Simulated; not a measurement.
# Bilayer SnS: relaxation and tunnelling images

The task: relax bilayer SnS and compute the vacuum tail of its states by energy, as an STM tip samples it.

Program: an electronic-structure code. Level of theory: DFT PBE+D3(BJ), scalar-relativistic, plane waves, PAW. These are calculated values, not measurements.

## Step 1: The starting structure

The structure is monoclinic, space group P2_1/m (No. 11). Conventional cell: a = 4.242 Å, b = 4.050 Å, c = 28.558 Å, α = 90.00°, β = 90.00°, γ = 90.00°. Sn (site symmetry m) has 3 S at 2.61 to 2.72 Å as nearest neighbours. S (site symmetry m) is surrounded by 3 Sn at 2.61 to 2.72 Å.

Structure file:

```
Sn S
1.0
     4.05000    0.00000    0.00000
     0.00000    4.24200    0.00000
     0.00000    0.00000   28.55792
Sn S
4 4
Direct
  0.75000 0.59810 0.35017
  0.25000 0.09810 0.45164
  0.75000 0.90190 0.54836
  0.25000 0.40190 0.64983
  0.25000 0.02100 0.36099
  0.75000 0.52100 0.44082
  0.25000 0.47900 0.55918
  0.75000 0.97900 0.63901
```

Two layers cut from the bulk, bulk lattice in the plane.

## Step 2: Relaxing the atoms

Input file input.yaml:

```yaml
crystal:
  lattice:
    - [4.05, 0.0, 0.0]
    - [0.0, 4.242, 0.0]
    - [0.0, 0.0, 28.5579200338]
  atoms:
    - { symbol: Sn, position: [0.75, 0.5981, 0.3501655579] }
    - { symbol: S, position: [0.25, 0.021, 0.3609869316] }
    - { symbol: S, position: [0.75, 0.521, 0.4408193624] }
    - { symbol: Sn, position: [0.25, 0.0981, 0.4516407361] }
    - { symbol: Sn, position: [0.75, 0.9019, 0.5483592639] }
    - { symbol: S, position: [0.25, 0.479, 0.5591806376] }
    - { symbol: S, position: [0.75, 0.979, 0.6390130684] }
    - { symbol: Sn, position: [0.25, 0.4019, 0.6498344421] }
basis:
  ecutwfc: 420.0
  fft_grid_basis: typed
kpoints:
  mp_grid: { grid: [6, 6, 1] }
hamiltonian:
  xc: pbe
  dispersion: d3bj
  pseudopotentials: { kind: paw }
scf:
  occupations: { method: gaussian, width: 0.05 }
output:
  forces: true
  eigenvalues: true
efield:
  axis: 3
  dipole_correction: true
  ramp_width: 0.04
relax:
  adjacent_minimum: "off"
  f_tol: 0.04
  max_steps: 40
```

Command:

```sh
dft run input.yaml --threads 1 --pin off --max-ram 2211MiB --backend cpu --events-out ev --progress --plain --runs-dir out
```

Log:

```text
Warning: RAYON_NUM_THREADS=1 ignored (pool sized by the plan → 1); use --threads N
Engine: dft, aarch64-unknown-linux-gnu
Pseudopotentials: kind: paw
Pseudopotential: Sn, paw, valence charge 14, recommended cutoff 420 eV (normal), Sn.paw
Pseudopotential: S, paw, valence charge 6, recommended cutoff 420 eV (normal), S.paw
Functional definition: PBE
  parameter kappa = 0.804
  parameter beta = 0.06672455060314922
  exchange = pbe_x(kappa = kappa, mu = beta*pi^2/3)
  correlation = pbe_c(beta = beta)
Crystal: 8 atoms, lattice volume = 490.628 Å³
Basis set: ecut = 420 eV, 9585 PW (Γ), exchange–correlation on 60×60×384 points (8 copies of the dense FFT grid, shifted against one another)
Bands: 48, of which v1, the nominal top of the filled ones, is band 40 counted from 1 (39 counted from 0)
Symmetry: 2 space group operations
k-points: 16 of 36 (time reversal used)
Non-local potential: Sn, projectors of the file, l = 0: 2, l = 1: 2, l = 2: 2, l = 3: 2
Non-local potential: S, projectors of the file, l = 0: 2, l = 1: 2, l = 2: 2
PAW form: soft (Blöchl's): semilocal exchange-correlation on the pseudo side does not see the compensation charge
PAW one-centre angular grid: Sn, 590 points (default); XC on 64 Gauss nodes
PAW one-centre angular grid: S, 110 points (default); XC on 64 Gauss nodes
Initial density: superposition of atomic densities (neutral atoms: chi_scale 0, normalization atom), corrected by the library's trained network
Initial wavefunctions: pseudopotential atomic-orbital guess
Functional: x = pbe(κ = 0.804, μ = 0.2195149727645171), c = pbe(β = 0.06672455060314922)
SCF iter   1: F=—  HF=-27710.766023 eV  |F-HF|=—  |Δ(HF+E_count)|=         —  Δρ=1.14e-3  dr2=1.70e-2  ethr=1.77e-3  p=0.000 e·Å  D=2.31e-14 V/Å  ΔV_dip=-0.00 eV  dr2_dipole=1.69e-8  V_vac-E_F(+/−)=3.86/3.86 eV  ⟨swp⟩=8.0  Hψ=3306  notcnv=0
efield: sawtooth ramp at fractional position 0.9800 (placed from the atoms, in the widest stretch of the axis that holds none; the zero of the levels goes with the place), width 0.0400; the density the first Hamiltonian is built on has a dipole p = 0.000 e·Å; the dipole correction subtracts the counter field D = 2.31e-14 V/Å, which shifts the + side's vacuum level by -0.00 eV against the − side's; the planar-averaged density in the ramp window peaks in size at 4.8e-7 e/Å³
preconditioner: auto → Resta (q_TF=auto, 2.017 Å⁻¹)  ε∞=1.9  [insulator: Δε(μ)=1.149 eV  Ē_g=16.104 eV  σ=0.050 eV  W_gap=1.00  n_scr=66 (ndim 8)  ℏωp=15.0 eV  f_vac=0.570  D(μ)=0.00/eV (n_scr^D=0)  ε∞_Penn≈1.9  vacuum switching on, ρ_ref=1.9e-2 e/Å³]
SCF iter   2: F=—  HF=-27710.765966 eV  |F-HF|=—  |Δ(HF+E_count)|=   5.66e-5  Δρ=6.55e-4  dr2=1.60e-2  ethr=2.13e-5  p=-0.000 e·Å  D=-3.08e-5 V/Å  ΔV_dip=0.00 eV  dr2_dipole=1.64e-7  V_vac-E_F(+/−)=3.95/3.95 eV  ⟨swp⟩=2.4  Hψ=1679  notcnv=0  defer=35
SCF iter   3: F=—  HF=-27710.764233 eV  |F-HF|=—  |Δ(HF+E_count)|=   1.73e-3  Δρ=3.84e-4  dr2=1.45e-3  ethr=2.00e-5  p=0.000 e·Å  D=1.84e-5 V/Å  ΔV_dip=-0.00 eV  dr2_dipole=5.72e-8  V_vac-E_F(+/−)=3.85/3.85 eV  ⟨swp⟩=2.0  Hψ=881  notcnv=0  defer=35
SCF iter   4: F=—  HF=-27710.764405 eV  |F-HF|=—  |Δ(HF+E_count)|=   1.72e-4  Δρ=1.77e-4  dr2=1.77e-4  ethr=1.82e-6  p=-0.000 e·Å  D=-2.57e-5 V/Å  ΔV_dip=0.00 eV  dr2_dipole=1.19e-7  V_vac-E_F(+/−)=3.84/3.84 eV  ⟨swp⟩=2.3  Hψ=1077  notcnv=0  defer=26
SCF iter   5: F=—  HF=-27710.764535 eV  |F-HF|=—  |Δ(HF+E_count)|=   1.30e-4  Δρ=6.25e-5  dr2=1.85e-5  ethr=2.21e-7  p=0.000 e·Å  D=6.17e-5 V/Å  ΔV_dip=-0.00 eV  dr2_dipole=6.77e-7  V_vac-E_F(+/−)=3.82/3.83 eV  ⟨swp⟩=2.0  Hψ=980  notcnv=0  defer=26
SCF iter   6: F=-27710.764528 eV  HF=-27710.764551 eV  |F-HF|=2.30e-5  |Δ(HF+E_count)|=   1.60e-5  Δρ=2.24e-5  dr2=1.76e-5  ethr=2.32e-8  p=-0.001 e·Å  D=-2.22e-4 V/Å  ΔV_dip=0.01 eV  dr2_dipole=8.62e-6  V_vac-E_F(+/−)=3.82/3.82 eV  ⟨swp⟩=10.8  Hψ=3237  notcnv=0
SCF 1 converged in 6 iterations: F = -27710.764528 eV  dr2 = 1.76e-5
relax step   1: F+E_penalty+E_count = -27710.76452849 eV  Δ(F+E_penalty+E_count) = +0.000e0 eV  max|allowed force component| = 6.547e-2 eV/Å  Δτ_max = 0.0000 Å  (6 SCF iters, dr2 threshold 4.00e-5 eV, accepted)
[... 19 lines left out ...]
relax step   2: F+E_penalty+E_count = -27710.70125089 eV  Δ(F+E_penalty+E_count) = +6.328e-2 eV  max|allowed force component| = 3.624e-1 eV/Å  Δτ_max = 0.1949 Å  (11 SCF iters, rejected (line search))
[... 12 lines left out ...]
relax step   3: F+E_penalty+E_count = -27710.76375476 eV  Δ(F+E_penalty+E_count) = +7.737e-4 eV  max|allowed force component| = 1.061e-1 eV/Å  Δτ_max = 0.0946 Å  (9 SCF iters, rejected (line search))
[... 12 lines left out ...]
relax step   4: F+E_penalty+E_count = -27710.76950002 eV  Δ(F+E_penalty+E_count) = -4.972e-3 eV  max|allowed force component| = 5.211e-2 eV/Å  Δτ_max = 0.0473 Å  (9 SCF iters, accepted)
[... 10 lines left out ...]
relax step   5: F+E_penalty+E_count = -27710.77082596 eV  Δ(F+E_penalty+E_count) = -1.326e-3 eV  max|allowed force component| = 9.651e-3 eV/Å  Δτ_max = 0.0240 Å  (7 SCF iters, accepted)
SCF converged after 7 iterations
Free energy (F): -27710.770826 eV
Harris-Foulkes:  -27710.770826 eV  (|F-HF|=1.67e-8)
Internal energy: -27710.770826 eV  (E = F + TS)
E sigma→0 (E₀):  -27710.770826 eV
Fermi energy:    1.146082 eV
Dipole field:    D = 0.000002 V/Å  (p = 0.000006 e·Å, saw-weighted, corrected)
Work function:   Φ+ = 3.8256 eV   Φ− = 3.8257 eV
Levels:          The Fermi level and band energies are counted from a zero that moves with the ramp; work functions are not
--- Per-component energies (eV) ---
  E_band       = -1012.023621
  E_kinetic    = 1166.940345
  E_local      = -66036.025444  (includes V_loc(G=0)·N_el)
  E_nonlocal   = -16.595213
  E_hartree    = 33015.296917
  E_xc         = -1920.506615
  E_vxc        = -734.665289  (∫ρ·V_xc dr)
  E_paw        = -18935.137112  (= ΣΔE_a)
  E_vpaw       = -1422.275410  (= ΣTr[D̂ρ^β])
  E_aug_tail   = 0.000005  (compensation charges beyond the density's cutoff)
  E_efield     = 0.000000  (sawtooth field / dipole correction)
  E_vefield    = 0.000000  (∫n·V_field dr)
  E_ewald      = 25017.499829
  E_disp       = -2.243538  (pairwise vdW)
  E_smearing   = -0.000000  (= −TS)
  E_closure    = -0.000000  (closes the sum)
  Σ components = -27710.770826   (vs F -27710.770826, Δ=0.00e0)
--- Forces (eV/Å), atoms counted from 1 ---
  atom   1  Sn     0.00000000     0.00963444    -0.00146069
  atom   2  S      0.00000000    -0.00307730     0.00654994
  atom   3  S      0.00000000    -0.00837676    -0.00064631
  atom   4  Sn     0.00000000     0.00544585    -0.00071315
  atom   5  Sn     0.00000000    -0.00551624     0.00083778
  atom   6  S      0.00000000     0.00849675     0.00059841
  atom   7  S      0.00000000     0.00304439    -0.00659249
  atom   8  Sn     0.00000000    -0.00965143     0.00142095
  max |Σ_I F_I| component: 5.57e-6 eV/Å
--- Band table (eV; the first three rows and the last of 16) ---
  k-point 0: bands = ["-20.6512", "-20.6451", "-20.6326", "-20.6247", "-20.6224", "-20.6213", "-20.6140", "-20.6129", "-20.6075", "-20.6041", "-20.6034", "-20.5837", "-20.5807", "-20.5695", "-20.5664", "-20.5579", "-20.5544", "-20.5469", "-20.5468", "-20.5378", "-13.0768", "-12.8840", "-11.6737", "-11.4387", "-6.3750", "-5.6778", "-4.1361", "-4.0033", "-3.9446", "-3.0471", "-2.8769", "-2.7338", "-2.6329", "-2.3837", "-1.6038", "-1.4192", "-1.3607", "-1.3495", "0.0702", "0.1520", "1.7839", "3.1682", "3.6396", "3.7327", "4.2571", "4.4000", "4.5229", "4.7681"]
[... 3 lines left out ...]
--- Relaxed structure (5 steps of the walk, 3 accepted, 0 SCFs on fresh bases) ---
  F+E_penalty+E_count = -27710.77082596 eV   max|allowed force component| = 9.651e-3 eV/Å
  atoms:
    - { symbol: Sn, position: [0.75, 0.5924619177561821, 0.35183596892152136] }
    - { symbol: S, position: [0.25, 0.015720608173230864, 0.36255121517588756] }
    - { symbol: S, position: [0.75, 0.5170838820720389, 0.44230881989416376] }
    - { symbol: Sn, position: [0.25, 0.09905741583191577, 0.4532991328631529] }
    - { symbol: Sn, position: [0.75, 0.9009427278876383, 0.5467001772407969] }
    - { symbol: S, position: [0.25, 0.48291065696004287, 0.557691615176482] }
    - { symbol: S, position: [0.75, 0.9842823003990684, 0.637448456587402] }
    - { symbol: Sn, position: [0.25, 0.4075404909198832, 0.6481646141405936] }
```

Wall time 2.9 min (1 thread of Arm Neoverse V2, shared host); peak memory 0.68 GiB.

Step by step:

```csv
step,E - E(step 1) (eV/cell),largest force component (eV/Å)
1,0.0000,0.0655
2,0.0633,0.3624
3,0.0008,0.1061
4,-0.0050,0.0521
5,-0.0063,0.0097
```

Step 1 is the start. Steps 2, 3 were tried and not accepted.

A dipole layer in the vacuum cancels the field that periodic copies would set up if the slab's two faces differ.

From the log: gap on the mesh 1.12 eV.

(Part 1 of 2 ends here.)
